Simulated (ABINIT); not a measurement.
The system is CdPbS2.

```
Pb Cd S
1.0
     4.09158    0.00000    0.00000
     0.00000    4.09158    0.00000
     0.00000    0.00000    5.79443
Pb Cd S
1 1 2
Cartesian
  2.0458 2.0458 2.8972
  0.0000 0.0000 0.0000
  2.0458 2.0458 0.0000
  0.0000 0.0000 2.8972
```

The cell comes from a database or a generator and needn't be the stable form of this composition.

```yaml
Program: ABINIT 10.8.3 (patched build)
Task: relaxation of cell and atoms
Functional: LDA
Potentials_or_basis: JTH PAW LDA v2.0
Cutoff: 599 eV
k_mesh: 7 × 7 × 5
Occupations: fermi-dirac, width 0.05 eV
Spin: no spin polarisation
```

At the start: pressure -5.6 GPa; volume 24.25 Å³/atom.

Where does the relaxation end?

Over 4 steps the energy falls by 42.2 meV/atom and the volume is 22.07 Å³/atom (-9.0 %); space group P4/mmm (No. 123, to 0.05 Å).

Step by step:
| step | energy change (eV) | largest force (eV/Å) | pressure (GPa) | volume (Å³) |
| --- | --- | --- | --- | --- |
| 1 | 0.0000 | 0.0000 | -5.59 | 97.00 |
| 2 | -0.0534 | 0.0000 | -4.77 | 95.36 |
| 3 | -0.1659 | 0.0000 | 0.88 | 87.11 |
| 4 | -0.1686 | 0.0000 | -0.10 | 88.27 |

Final structure:
```yaml
crystal:
  lattice:
    - [3.96803, 0.00000, 0.00000]
    - [0.00000, 3.96803, 0.00000]
    - [0.00000, 0.00000, 5.60600]
  atoms:
    - { symbol: Pb, position: [0.50000, 0.50000, 0.50000] }
    - { symbol: Cd, position: [0.00000, 0.00000, 0.00000] }
    - { symbol: S, position: [0.50000, 0.50000, 0.00000] }
    - { symbol: S, position: [0.00000, 0.00000, 0.50000] }
```

Cost: the LDA cell relaxation behind this (4 atoms in its input) took 2.2 min of wall time on 4 MPI ranks of Intel Xeon 6975P-C (Granite Rapids). Launch command: `mpirun --bind-to none -np 4 abinit run.abi > log 2>&1`. The host was shared with other jobs.
